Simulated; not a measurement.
**ZnCdO2: from a guess to a relaxed structure**

Aim: relax a trial structure of ZnCdO2 and see where it ends.

Computed with an electronic-structure code (DFT PBE, scalar-relativistic, plane waves, PAW, unless a step's input says otherwise).

1 further run of the same task is left out (it didn't finish).

### Step 1. Starting point

It takes space group Cmmm (No. 65, orthorhombic). The conventional cell has a = 8.163 Å, b = 8.163 Å, c = 3.409 Å, α = 90.00°, β = 90.00°, γ = 90.00°. Zn (site symmetry m2m) has 4 O at 2.03 to 2.11 Å as nearest neighbours. Cd (site symmetry 2mm) has 4 O at 2.03 to 2.11 Å as nearest neighbours. Around O (site symmetry m2m) lie 2 Zn at 2.03 Å and 2 Cd at 2.11 Å. O (site symmetry 2mm) is surrounded by 2 Cd at 2.03 Å and 2 Zn at 2.11 Å.

Structure file:

```xyz
8
Lattice="4.0813 -4.0813 0.0000 4.0813 4.0813 0.0000 0.0000 0.0000 3.4090" Properties=species:S:1:pos:R:3 pbc="T T T"
Zn    5.5667    0.0000    0.0000
Zn    2.5959    0.0000    0.0000
Cd    4.0813   -2.5959    1.7045
Cd    4.0813    2.5959    1.7045
O     6.6709    0.0000    1.7045
O     1.4917    0.0000    1.7045
O     4.0813    1.4917    0.0000
O     4.0813   -1.4917    0.0000
```

The start is an ordering of an alloy on its end members' structure types: elements ordered on the sites of the ZnO type, Zn/Cd on Zn (Cmmm, No. 65).

### Step 2. A first look at the guess

input.yaml

```yaml
crystal:
  lattice:
    - [4.08130878, -4.08130878, 0.0]
    - [4.08130878, 4.08130878, 0.0]
    - [0.0, 0.0, 3.40895668]
  atoms:
    - { symbol: Zn, position: [0.68197284, 0.68197284, 0.0] }
    - { symbol: Zn, position: [0.31802716, 0.31802716, 0.0] }
    - { symbol: Cd, position: [0.81802716, 0.18197284, 0.5] }
    - { symbol: Cd, position: [0.18197284, 0.81802716, 0.5] }
    - { symbol: O, position: [0.81724723, 0.81724723, 0.5] }
    - { symbol: O, position: [0.18275277, 0.18275277, 0.5] }
    - { symbol: O, position: [0.31724723, 0.68275277, 0.0] }
    - { symbol: O, position: [0.68275277, 0.31724723, 0.0] }
basis:
  ecutwfc: 420
kpoints:
  mp_grid: { grid: [4, 4, 6] }
hamiltonian:
  xc: pbe
scf:
  occupations: { method: gaussian, width: 0.1 }
  lower_state_search: "off"
output:
  forces: true
  stress: true
  eigenvalues: true
```

Launch:

```bash
$ dft run input.yaml --threads 1 --pin off --max-ram 2560MiB --backend cpu --events-out ev --progress --plain --runs-dir out
```

The program printed, shortened:

```text
Warning: RAYON_NUM_THREADS=1 ignored (pool sized by the plan → 1); use --threads N
[...]
Pseudopotentials: kind: paw
Pseudopotential: Zn, paw, valence charge 12, recommended cutoff 420 eV (normal), Zn.paw
Pseudopotential: Cd, paw, valence charge 20, recommended cutoff 420 eV (normal), Cd.paw
Pseudopotential: O, paw, valence charge 6, recommended cutoff 420 eV (normal), O.paw
Functional definition: PBE
[...]
Crystal: 8 atoms, lattice volume = 113.567 Å³
Basis set: ecut = 420 eV, 2239 PW (Γ), exchange–correlation on 80×80×48 points (8 copies of the dense FFT grid, shifted against one another)
Bands: 53, of which v1, the nominal top of the filled ones, is band 44 counted from 1 (43 counted from 0)
Symmetry: 8 space group operations
Space group: Cmmm (ITA 65), of the structure as read, at distance tolerance 4.8e-5 Å
k-points: 28 of 96
[...]
SCF iter   1: F=—  HF=-25415.125684 eV  |F-HF|=—  |Δ(HF+E_count)|=         —  Δρ=1.96e-3  dr2=3.46e-3  ethr=1.77e-3  ⟨swp⟩=6.0  Hψ=5142  notcnv=0  defer=10
[...]
SCF iter   8: F=-25415.127824 eV  HF=-25415.127824 eV  |F-HF|=8.49e-9  |Δ(HF+E_count)|=   2.18e-7  Δρ=5.21e-6  dr2=2.97e-8  ethr=1.14e-10  ⟨swp⟩=7.5  Hψ=5791  notcnv=0
[...]
SCF converged after 8 iterations
Free energy (F): -25415.127824 eV
[...]
E sigma→0 (E₀):  -25415.127281 eV
Entropy (-TS):   -0.001086 eV (-0.136 meV/atom)
Fermi energy:    8.388085 eV
[...]
--- Forces (eV/Å), atoms counted from 1 ---
  atom   1  Zn    -0.32252590     0.00000000     0.00000000
  atom   2  Zn     0.32252590     0.00000000     0.00000000
  atom   3  Cd     0.00000000     0.54869836     0.00000000
  atom   4  Cd     0.00000000    -0.54869836     0.00000000
  atom   5  O     -2.70935161     0.00000000     0.00000000
  atom   6  O      2.70935161     0.00000000     0.00000000
  atom   7  O      0.00000000    -2.88648816     0.00000000
  atom   8  O      0.00000000     2.88648816     0.00000000
[...]
--- Stress (GPa, compression-positive) ---
        4.409763       0.000000       0.000000
        0.000000      16.079845       0.000000
        0.000000       0.000000      12.695835
  P = ⅓ Tr σ = 11.0618 GPa (110.618 kbar)
--- Band table (eV; the first three rows and the last of 28) ---
[...]
```

Wall time 9.4 s (1 thread of Intel Xeon Platinum 8259CL at 2.50GHz (Skylake/Cascade Lake), shared host); peak memory 0.5 GiB.

From the probe: pressure 11.1 GPa, largest force 2.89 eV/Å, gap on this mesh 0.10 eV. A cheap, loose relaxation comes first.

### Step 3. Coarse relaxation

Changes to input.yaml since step 2:

```diff
@@ -27 +27,6 @@
   eigenvalues: true
+relax:
+  adjacent_minimum: "off"
+  f_tol: 0.04
+  max_steps: 70
+  cell: { stress_tol: 0.4 }
```

Launch:

```bash
$ dft run input.yaml --threads 1 --pin off --max-ram 2560MiB --backend cpu --events-out ev --progress --plain --runs-dir out
```

The program printed:

```text
Warning: RAYON_NUM_THREADS=1 ignored (pool sized by the plan → 1); use --threads N
Engine: dft, x86_64-unknown-linux-gnu
[... 5 set-up lines as earlier in the session ...]
  parameter kappa = 0.804
  parameter beta = 0.06672455060314922
  exchange = pbe_x(kappa = kappa, mu = beta*pi^2/3)
  correlation = pbe_c(beta = beta)
Crystal: 8 atoms, lattice volume = 113.567 Å³
Basis set: ecut = 420 eV, 2239 PW (Γ), exchange–correlation on 80×80×48 points (8 copies of the dense FFT grid, shifted against one another)
Bands: 53, of which v1, the nominal top of the filled ones, is band 44 counted from 1 (43 counted from 0)
[... 2 set-up lines as earlier in the session ...]
k-points: 28 of 96
Non-local potential: Zn, projectors of the file, l = 0: 2, l = 1: 2, l = 2: 3, l = 3: 1
Non-local potential: Cd, projectors of the file, l = 0: 3, l = 1: 2, l = 2: 2, l = 3: 1
Non-local potential: O, projectors of the file, l = 0: 2, l = 1: 2, l = 2: 1
PAW form: soft (Blöchl's): semilocal exchange-correlation on the pseudo side does not see the compensation charge
PAW one-centre angular grid: Zn, 590 points (default); XC on 64 Gauss nodes
PAW one-centre angular grid: Cd, 590 points (default); XC on 64 Gauss nodes
PAW one-centre angular grid: O, 110 points (default); XC on 64 Gauss nodes
Initial density: superposition of atomic densities (neutral atoms: chi_scale 0, normalization atom), corrected by the library's trained network
Initial wavefunctions: pseudopotential atomic-orbital guess
Functional: x = pbe(κ = 0.804, μ = 0.2195149727645171), c = pbe(β = 0.06672455060314922)
SCF iter   1: F=—  HF=-25415.125684 eV  |F-HF|=—  |Δ(HF+E_count)|=         —  Δρ=1.96e-3  dr2=3.46e-3  ethr=1.77e-3  ⟨swp⟩=6.0  Hψ=5142  notcnv=0  defer=10
preconditioner: auto → Resta (q_TF=auto, 2.615 Å⁻¹)  ε∞=6.4  [insulator: Δε(μ)=0.113 eV  Ē_g=12.676 eV  σ=0.100 eV  W_gap=0.58  n_scr=38 (ndim 8)  ℏωp=29.6 eV  f_vac=0.110  D(μ)=0.20/eV (n_scr^D=0)  ε∞_Penn≈6.4]
SCF iter   2: F=—  HF=-25415.127457 eV  |F-HF|=—  |Δ(HF+E_count)|=   1.77e-3  Δρ=7.80e-4  dr2=7.28e-4  ethr=3.93e-6  ⟨swp⟩=2.0  Hψ=2739  notcnv=0  defer=15
SCF iter   3: F=—  HF=-25415.127524 eV  |F-HF|=—  |Δ(HF+E_count)|=   6.66e-5  Δρ=4.01e-4  dr2=2.38e-4  ethr=8.27e-7  ⟨swp⟩=2.7  Hψ=2299  notcnv=0  defer=15
SCF iter   4: F=—  HF=-25415.127556 eV  |F-HF|=—  |Δ(HF+E_count)|=   3.17e-5  Δρ=1.22e-4  dr2=2.09e-5  ethr=2.71e-7  ⟨swp⟩=2.0  Hψ=2290  notcnv=0  defer=15
SCF iter   5: F=—  HF=-25415.127823 eV  |F-HF|=—  |Δ(HF+E_count)|=   2.67e-4  Δρ=8.20e-5  dr2=7.66e-6  ethr=2.37e-8  ⟨swp⟩=2.0  Hψ=2413  notcnv=0  defer=15
SCF iter   6: F=—  HF=-25415.127823 eV  |F-HF|=—  |Δ(HF+E_count)|=   1.47e-7  Δρ=3.48e-5  dr2=1.38e-6  ethr=8.70e-9  ⟨swp⟩=2.0  Hψ=2146  notcnv=0  defer=15
SCF iter   7: F=—  HF=-25415.127824 eV  |F-HF|=—  |Δ(HF+E_count)|=   9.08e-7  Δρ=1.25e-5  dr2=1.92e-7  ethr=1.57e-9  ⟨swp⟩=2.0  Hψ=2287  notcnv=0  defer=15
SCF iter   8: F=-25415.127824 eV  HF=-25415.127824 eV  |F-HF|=8.51e-9  |Δ(HF+E_count)|=   2.18e-7  Δρ=5.21e-6  dr2=2.97e-8  ethr=1.14e-10  ⟨swp⟩=8.4  Hψ=6120  notcnv=0
SCF 1 converged in 8 iterations: F = -25415.127824 eV  dr2 = 2.97e-8
relax step   1: F+E_penalty+E_count = -25415.12782401 eV  Δ(F+E_penalty+E_count) = +0.000e0 eV  max|allowed force component| = 2.886e0 eV/Å  Δτ_max = 0.0000 Å  P = +11.062 GPa  Ω = 113.567 Å³  (8 SCF iters, dr2 threshold 1.00e-7 eV, accepted)
Crystal: 8 atoms, lattice volume = 120.393 Å³
Basis set: ecut = 420 eV, 2381 PW (Γ), exchange–correlation on 80×80×48 points (8 copies of the dense FFT grid, shifted against one another)
Initial density: handed on by an earlier stage of this run
Initial wavefunctions: those handed on with the density
iter 1 solved again at ethr=8.97e-5 eV; its pass at ethr=3.10e-3 eV (dr2=7.90e-2 eV) is discarded
SCF iter   1: F=—  HF=-25416.154438 eV  |F-HF|=—  |Δ(HF+E_count)|=         —  Δρ=1.06e-2  dr2=7.87e-2  ethr=8.97e-5  ⟨swp⟩=1.7  Hψ=7729  notcnv=0
preconditioner: auto → Resta (q_TF=auto, 2.589 Å⁻¹)  ε∞=6.5  [insulator: Δε(μ)=0.128 eV  Ē_g=12.278 eV  σ=0.100 eV  W_gap=0.63  n_scr=38 (ndim 8)  ℏωp=28.7 eV  f_vac=0.136  D(μ)=0.18/eV (n_scr^D=0)  ε∞_Penn≈6.5]
SCF iter   2: F=—  HF=-25416.138930 eV  |F-HF|=—  |Δ(HF+E_count)|=   1.55e-2  Δρ=4.62e-3  dr2=1.36e-2  ethr=8.94e-5  ⟨swp⟩=2.9  Hψ=2576  notcnv=0
SCF iter   3: F=—  HF=-25416.138768 eV  |F-HF|=—  |Δ(HF+E_count)|=   1.62e-4  Δρ=1.98e-3  dr2=3.28e-3  ethr=1.54e-5  ⟨swp⟩=2.1  Hψ=2372  notcnv=0
SCF iter   4: F=—  HF=-25416.139308 eV  |F-HF|=—  |Δ(HF+E_count)|=   5.40e-4  Δρ=5.62e-4  dr2=4.86e-4  ethr=3.73e-6  ⟨swp⟩=2.5  Hψ=2591  notcnv=0
SCF iter   5: F=—  HF=-25416.139598 eV  |F-HF|=—  |Δ(HF+E_count)|=   2.90e-4  Δρ=3.19e-4  dr2=1.25e-4  ethr=5.53e-7  ⟨swp⟩=2.0  Hψ=2410  notcnv=0
SCF iter   6: F=—  HF=-25416.139636 eV  |F-HF|=—  |Δ(HF+E_count)|=   3.76e-5  Δρ=2.00e-4  dr2=4.38e-5  ethr=1.42e-7  ⟨swp⟩=2.2  Hψ=2387  notcnv=0
SCF iter   7: F=—  HF=-25416.139642 eV  |F-HF|=—  |Δ(HF+E_count)|=   6.63e-6  Δρ=5.64e-5  dr2=4.03e-6  ethr=4.98e-8  ⟨swp⟩=2.0  Hψ=2286  notcnv=0
SCF iter   8: F=-25416.139647 eV  HF=-25416.139646 eV  |F-HF|=5.57e-7  |Δ(HF+E_count)|=   4.12e-6  Δρ=1.61e-5  dr2=5.27e-7  ethr=9.09e-10  ⟨swp⟩=7.2  Hψ=6638  notcnv=0
SCF 2 converged in 8 iterations: F = -25416.139647 eV  dr2 = 5.27e-7
relax step   2: F+E_penalty+E_count = -25416.13964689 eV  Δ(F+E_penalty+E_count) = -1.012e0 eV  max|allowed force component| = 9.113e-1 eV/Å  Δτ_max = 0.1128 Å  P = +0.403 GPa  Ω = 120.393 Å³  energy of the carried Pulay correction = -2.149e-2 eV  (8 SCF iters, dr2 threshold 8.00e-7 eV, accepted)
Crystal: 8 atoms, lattice volume = 120.169 Å³
Basis set: ecut = 420 eV, 2373 PW (Γ), exchange–correlation on 80×80×48 points (8 copies of the dense FFT grid, shifted against one another)
iter 1 solved again at ethr=1.83e-5 eV; its pass at ethr=3.10e-3 eV (dr2=1.61e-2 eV) is discarded
SCF iter   1: F=—  HF=-25416.247506 eV  |F-HF|=—  |Δ(HF+E_count)|=         —  Δρ=4.91e-3  dr2=1.64e-2  ethr=1.83e-5  ⟨swp⟩=2.2  Hψ=7088  notcnv=0
preconditioner: auto → Resta (q_TF=auto, 2.590 Å⁻¹)  ε∞=6.4  [insulator: Δε(μ)=0.128 eV  Ē_g=12.335 eV  σ=0.100 eV  W_gap=0.63  n_scr=38 (ndim 8)  ℏωp=28.7 eV  f_vac=0.126  D(μ)=0.19/eV (n_scr^D=0)  ε∞_Penn≈6.4]
SCF iter   2: F=—  HF=-25416.243928 eV  |F-HF|=—  |Δ(HF+E_count)|=   3.58e-3  Δρ=2.42e-3  dr2=3.71e-3  ethr=1.83e-5  ⟨swp⟩=2.4  Hψ=2455  notcnv=0
SCF iter   3: F=—  HF=-25416.243550 eV  |F-HF|=—  |Δ(HF+E_count)|=   3.78e-4  Δρ=9.39e-4  dr2=9.66e-4  ethr=4.22e-6  ⟨swp⟩=2.1  Hψ=2490  notcnv=0
SCF iter   4: F=—  HF=-25416.243419 eV  |F-HF|=—  |Δ(HF+E_count)|=   1.31e-4  Δρ=2.75e-4  dr2=8.06e-5  ethr=1.10e-6  ⟨swp⟩=2.0  Hψ=2435  notcnv=0
SCF iter   5: F=—  HF=-25416.243636 eV  |F-HF|=—  |Δ(HF+E_count)|=   2.16e-4  Δρ=9.68e-5  dr2=1.36e-5  ethr=9.15e-8  ⟨swp⟩=2.0  Hψ=2524  notcnv=0
SCF iter   6: F=—  HF=-25416.243638 eV  |F-HF|=—  |Δ(HF+E_count)|=   2.81e-6  Δρ=6.35e-5  dr2=4.78e-6  ethr=1.55e-8  ⟨swp⟩=2.0  Hψ=2484  notcnv=0
SCF iter   7: F=-25416.243639 eV  HF=-25416.243639 eV  |F-HF|=2.41e-8  |Δ(HF+E_count)|=   4.68e-7  Δρ=1.86e-5  dr2=3.89e-7  ethr=9.09e-10  ⟨swp⟩=5.1  Hψ=7133  notcnv=0
SCF 3 converged in 7 iterations: F = -25416.243639 eV  dr2 = 3.89e-7
relax step   3: F+E_penalty+E_count = -25416.24363885 eV  Δ(F+E_penalty+E_count) = -1.040e-1 eV  max|allowed force component| = 6.124e-2 eV/Å  Δτ_max = 0.0456 Å  P = +0.337 GPa  Ω = 120.169 Å³  energy of the carried Pulay correction = -2.081e-2 eV  (7 SCF iters, dr2 threshold 8.00e-7 eV, accepted)
[... 10 lines left out ...]
relax step   4: F+E_penalty+E_count = -25416.24425454 eV  Δ(F+E_penalty+E_count) = -6.157e-4 eV  max|allowed force component| = 3.209e-2 eV/Å  Δτ_max = 0.0060 Å  P = -0.020 GPa  Ω = 120.539 Å³  energy of the carried Pulay correction = -2.194e-2 eV  (6 SCF iters, dr2 threshold 8.00e-7 eV, accepted)
[... 11 lines left out ...]
relax step   5: F+E_penalty+E_count = -25416.28741546 eV  Δ(F+E_penalty+E_count) = -4.316e-2 eV  max|allowed force component| = 2.972e-2 eV/Å  Δτ_max = 0.0000 Å  P = +0.482 GPa  Ω = 120.539 Å³  stress off target by 9.24e-1 GPa  SCF on the basis re-selected at this cell (its energy is not comparable with the rows above)  (7 SCF iters)
[... 12 lines left out ...]
relax step   6: F+E_penalty+E_count = -25416.28861969 eV  Δ(F+E_penalty+E_count) = -1.204e-3 eV  max|allowed force component| = 2.246e-2 eV/Å  Δτ_max = 0.0071 Å  P = -0.001 GPa  Ω = 121.124 Å³  energy of the carried Pulay correction = -1.919e-3 eV  (6 SCF iters, dr2 threshold 8.00e-7 eV, accepted)
iter 1 solved again at ethr=5.19e-8 eV; its pass at ethr=3.10e-3 eV (dr2=4.57e-5 eV) is discarded
SCF iter   1: F=—  HF=-25416.289761 eV  |F-HF|=—  |Δ(HF+E_count)|=         —  Δρ=1.68e-4  dr2=1.34e-6  ethr=5.19e-8  ⟨swp⟩=3.0  Hψ=9139  notcnv=0
preconditioner: auto → Resta (q_TF=auto, 2.587 Å⁻¹)  ε∞=6.4  [insulator: Δε(μ)=0.115 eV  Ē_g=12.293 eV  σ=0.100 eV  W_gap=0.58  n_scr=38 (ndim 8)  ℏωp=28.6 eV  f_vac=0.130  D(μ)=0.21/eV (n_scr^D=0)  ε∞_Penn≈6.4]
SCF iter   2: F=—  HF=-25416.290465 eV  |F-HF|=—  |Δ(HF+E_count)|=   7.04e-4  Δρ=8.54e-5  dr2=4.48e-7  ethr=1.52e-9  ⟨swp⟩=2.0  Hψ=2661  notcnv=0
SCF iter   3: F=—  HF=-25416.290644 eV  |F-HF|=—  |Δ(HF+E_count)|=   1.78e-4  Δρ=1.47e-5  dr2=1.60e-7  ethr=5.09e-10  ⟨swp⟩=2.0  Hψ=2493  notcnv=0
SCF iter   4: F=—  HF=-25416.290645 eV  |F-HF|=—  |Δ(HF+E_count)|=   1.27e-6  Δρ=3.78e-6  dr2=1.48e-8  ethr=1.82e-10  ⟨swp⟩=2.0  Hψ=2485  notcnv=0
SCF iter   5: F=-25416.290645 eV  HF=-25416.290645 eV  |F-HF|=1.83e-8  |Δ(HF+E_count)|=   4.97e-8  Δρ=1.74e-6  dr2=4.48e-9  ethr=5.82e-12  ⟨swp⟩=4.6  Hψ=4750  notcnv=0
SCF 7 converged in 5 iterations: F = -25416.290645 eV  dr2 = 4.48e-9
relax step   7: F+E_penalty+E_count = -25416.29064503 eV  Δ(F+E_penalty+E_count) = -2.025e-3 eV  max|allowed force component| = 2.223e-2 eV/Å  Δτ_max = 0.0000 Å  P = +0.001 GPa  Ω = 121.124 Å³  stress off target by 5.33e-2 GPa  SCF on the basis re-selected at this cell (its energy is not comparable with the rows above)  (5 SCF iters)
basis re-selected at this cell: Δ(F+E_penalty+E_count) = -2.025e-3 eV, ΔP = +0.002 GPa vs the last step (what re-selecting the basis moved, of the pressure what is left beyond the Pulay correction that the steps carried, after the strain that the cell walked since its last selection, with what the two solves' SCF thresholds leave and, on support functions, any second-order correction that the steps lacked; it is no measure of the basis error at this ecutwfc). This SCF's stress stands 5.33e-2 GPa from its target on what of the cell is left free (relax.cell.stress_tol is 4.00e-1 GPa) and its largest allowed force component is 2.22e-2 eV/Å (relax.f_tol is 4.00e-2 eV/Å): within both
SCF converged after 5 iterations
Free energy (F): -25416.290645 eV
Harris-Foulkes:  -25416.290645 eV  (|F-HF|=1.83e-8)
Internal energy: -25416.289594 eV  (E = F + TS)
E sigma→0 (E₀):  -25416.290119 eV
Entropy (-TS):   -0.001051 eV (-0.131 meV/atom)
Fermi energy:    7.370201 eV
--- Per-component energies (eV) ---
  E_band       = -906.469094
  E_kinetic    = 1966.275936
  E_local      = -11900.197222  (includes V_loc(G=0)·N_el)
  E_nonlocal   = 1501.311318
  E_hartree    = 5239.213669
  E_xc         = -918.130620
  E_vxc        = -917.477888  (∫ρ·V_xc dr)
  E_paw        = -12465.231533  (= ΣΔE_a)
  E_vpaw       = -2034.822123  (= ΣTr[D̂ρ^β])
  E_aug_tail   = 0.008863  (compensation charges beyond the density's cutoff)
  E_ewald      = -8839.540004
  E_smearing   = -0.001051  (= −TS)
  E_closure    = 0.000000  (closes the sum)
  Σ components = -25416.290645   (vs F -25416.290645, Δ=0.00e0)
--- Forces (eV/Å), atoms counted from 1 ---
  atom   1  Zn    -0.01834001     0.00000000     0.00000000
  atom   2  Zn     0.01834001    -0.00000000    -0.00000000
  atom   3  Cd     0.00000000    -0.00912466    -0.00000000
  atom   4  Cd     0.00000000     0.00912466     0.00000000
  atom   5  O      0.02223360    -0.00000000     0.00000000
  atom   6  O     -0.02223360     0.00000000    -0.00000000
  atom   7  O      0.00000000    -0.00543438     0.00000000
  atom   8  O      0.00000000     0.00543438    -0.00000000
  max |Σ_I F_I| component: 3.47e-18 eV/Å
--- Stress (GPa, compression-positive) ---
       -0.038899       0.000000       0.000000
        0.000000       0.053285      -0.000000
        0.000000      -0.000000      -0.012394
  P = ⅓ Tr σ = 0.0007 GPa (0.007 kbar)
--- Band table (eV; the first three rows and the last of 28) ---
  k-point 0: bands = ["-93.1024", "-93.1021", "-54.2362", "-54.2358", "-54.2029", "-54.2025", "-54.1483", "-54.1427", "-9.9951", "-9.5807", "-9.4555", "-9.4402", "0.1883", "0.3391", "0.3410", "0.5144", "0.6004", "0.6088", "0.7144", "0.8690", "0.9414", "0.9907", "2.0508", "2.1504", "2.2453", "2.3325", "2.5019", "2.6045", "2.6608", "2.7253", "2.8919", "2.9602", "3.5167", "3.7399", "4.0021", "4.2112", "5.2649", "6.1353", "6.3493", "6.7367", "6.9033", "6.9391", "7.1862", "7.3066", "7.4209", "11.3825", "11.9214", "13.4592", "13.8008", "14.7037", "15.7603", "16.0178", "17.1860"]
  k-point 1: bands = ["-93.1023", "-93.1021", "-54.2361", "-54.2357", "-54.2044", "-54.2040", "-54.1482", "-54.1425", "-9.9230", "-9.5381", "-9.4546", "-9.4146", "0.2584", "0.3931", "0.4680", "0.5494", "0.6211", "0.6497", "0.7337", "0.7990", "0.8451", "1.0251", "2.1171", "2.2533", "2.3154", "2.3505", "2.4980", "2.6597", "2.6989", "2.7642", "2.8114", "2.8349", "3.5226", "4.1310", "4.1418", "4.1855", "4.6422", "5.8592", "5.8773", "6.2533", "6.3229", "6.7939", "6.8859", "7.0305", "8.6767", "11.8885", "12.6922", "13.5865", "14.3344", "14.6796", "15.7003", "16.0122", "17.2093"]
  k-point 2: bands = ["-93.1022", "-93.1020", "-54.2359", "-54.2355", "-54.2074", "-54.2070", "-54.1479", "-54.1423", "-9.7546", "-9.4742", "-9.4511", "-9.3638", "0.2730", "0.5898", "0.6049", "0.6176", "0.6337", "0.7050", "0.7774", "0.7942", "0.8376", "1.1038", "2.2087", "2.3541", "2.3946", "2.4881", "2.6031", "2.6476", "2.7616", "2.7988", "2.8298", "2.9885", "3.4078", "3.8173", "3.9450", "4.2746", "4.8652", "4.9402", "5.4779", "5.5997", "5.7221", "6.4306", "6.4982", "6.5987", "10.2468", "12.9901", "13.8154", "13.9996", "14.2138", "14.6186", "15.5150", "15.6574", "16.4180"]
  k-point 27: bands = ["-93.1022", "-93.1020", "-54.2360", "-54.2353", "-54.2089", "-54.2085", "-54.1478", "-54.1421", "-9.6105", "-9.5068", "-9.4066", "-9.3509", "0.3306", "0.3971", "0.5948", "0.6033", "0.6335", "0.6409", "0.7420", "0.9651", "1.0012", "1.1004", "1.7823", "2.1448", "2.3141", "2.5229", "2.5986", "2.6006", "2.7335", "2.7591", "3.0793", "3.1534", "3.3369", "3.5119", "3.6889", "4.3404", "5.3500", "5.4948", "5.9104", "6.0132", "6.0198", "6.1034", "6.2204", "6.2358", "12.0572", "12.4256", "12.4490", "12.5735", "13.3762", "14.7430", "14.7727", "15.3838", "16.9315"]
--- Relaxed structure (5 steps of the walk, 5 accepted, 2 SCFs on fresh bases) ---
  F+E_penalty+E_count = -25416.29064503 eV   max|allowed force component| = 2.223e-2 eV/Å   (the final SCF, on the basis selected at the relaxed cell)
  cell:  # Å, volume = 121.1237 Å³
    - [4.022773773892191, -4.4006775421602695, 0.0]
    - [4.022773773892191, 4.4006775421602695, 0.0]
    - [0.0, 0.0, 3.421005864185032]
  atoms:
    - { symbol: Zn, position: [0.6779941016370198, 0.6779941016370198, 0.0] }
    - { symbol: Zn, position: [0.32200589836298027, 0.32200589836298027, 0.0] }
    - { symbol: Cd, position: [0.8145638747019901, 0.18543612529800996, 0.5] }
    - { symbol: Cd, position: [0.18543612529800996, 0.8145638747019901, 0.5] }
    - { symbol: O, position: [0.8050326471120761, 0.8050326471120761, 0.5] }
    - { symbol: O, position: [0.19496735288792405, 0.19496735288792405, 0.5] }
    - { symbol: O, position: [0.3376849873514075, 0.6623150126485925, 0.0] }
    - { symbol: O, position: [0.6623150126485925, 0.3376849873514075, 0.0] }
```

It took 74 s on 1 thread of Intel Xeon Platinum 8259CL at 2.50GHz (Skylake/Cascade Lake), shared host; peak memory 0.5 GiB.

Step by step:

```csv
step,E - E(step 1) (eV/cell),largest force component (eV/Å),pressure (GPa),volume (Å³)
1,0.0000,2.8865,11.06,113.57
2,-1.0118,0.9113,0.40,120.39
3,-1.1158,0.0612,0.34,120.17
4,-1.1164,0.0321,-0.02,120.54
5,-1.1596,0.0297,0.48,120.54
6,-1.1608,0.0225,0.00,121.12
7,-1.1628,0.0222,0.00,121.12
```

Step 1 is the start. Steps 5, 7 each repeat the geometry before them on a plane-wave basis chosen anew, so the energy can jump there without any move.

Lengths and angles in the start's conventional setting:

|  | before | after | change |
| --- | --- | --- | --- |
| a (Å) | 8.163 | 8.801 | +7.8 % |
| b (Å) | 8.163 | 8.046 | -1.4 % |
| c (Å) | 3.409 | 3.421 | +0.4 % |
| volume (Å³/atom) | 14.20 | 15.14 | +6.7 % |
| shortest distance (Å) | 2.031 | 1.993 | -1.9 % |
| space group (0.01 Å) | Cmmm | Cmmm | same |

Forces and stress were held to the start's 8 operations: a distortion of lower symmetry was not tested.

(Continued in part 2 of 2.)
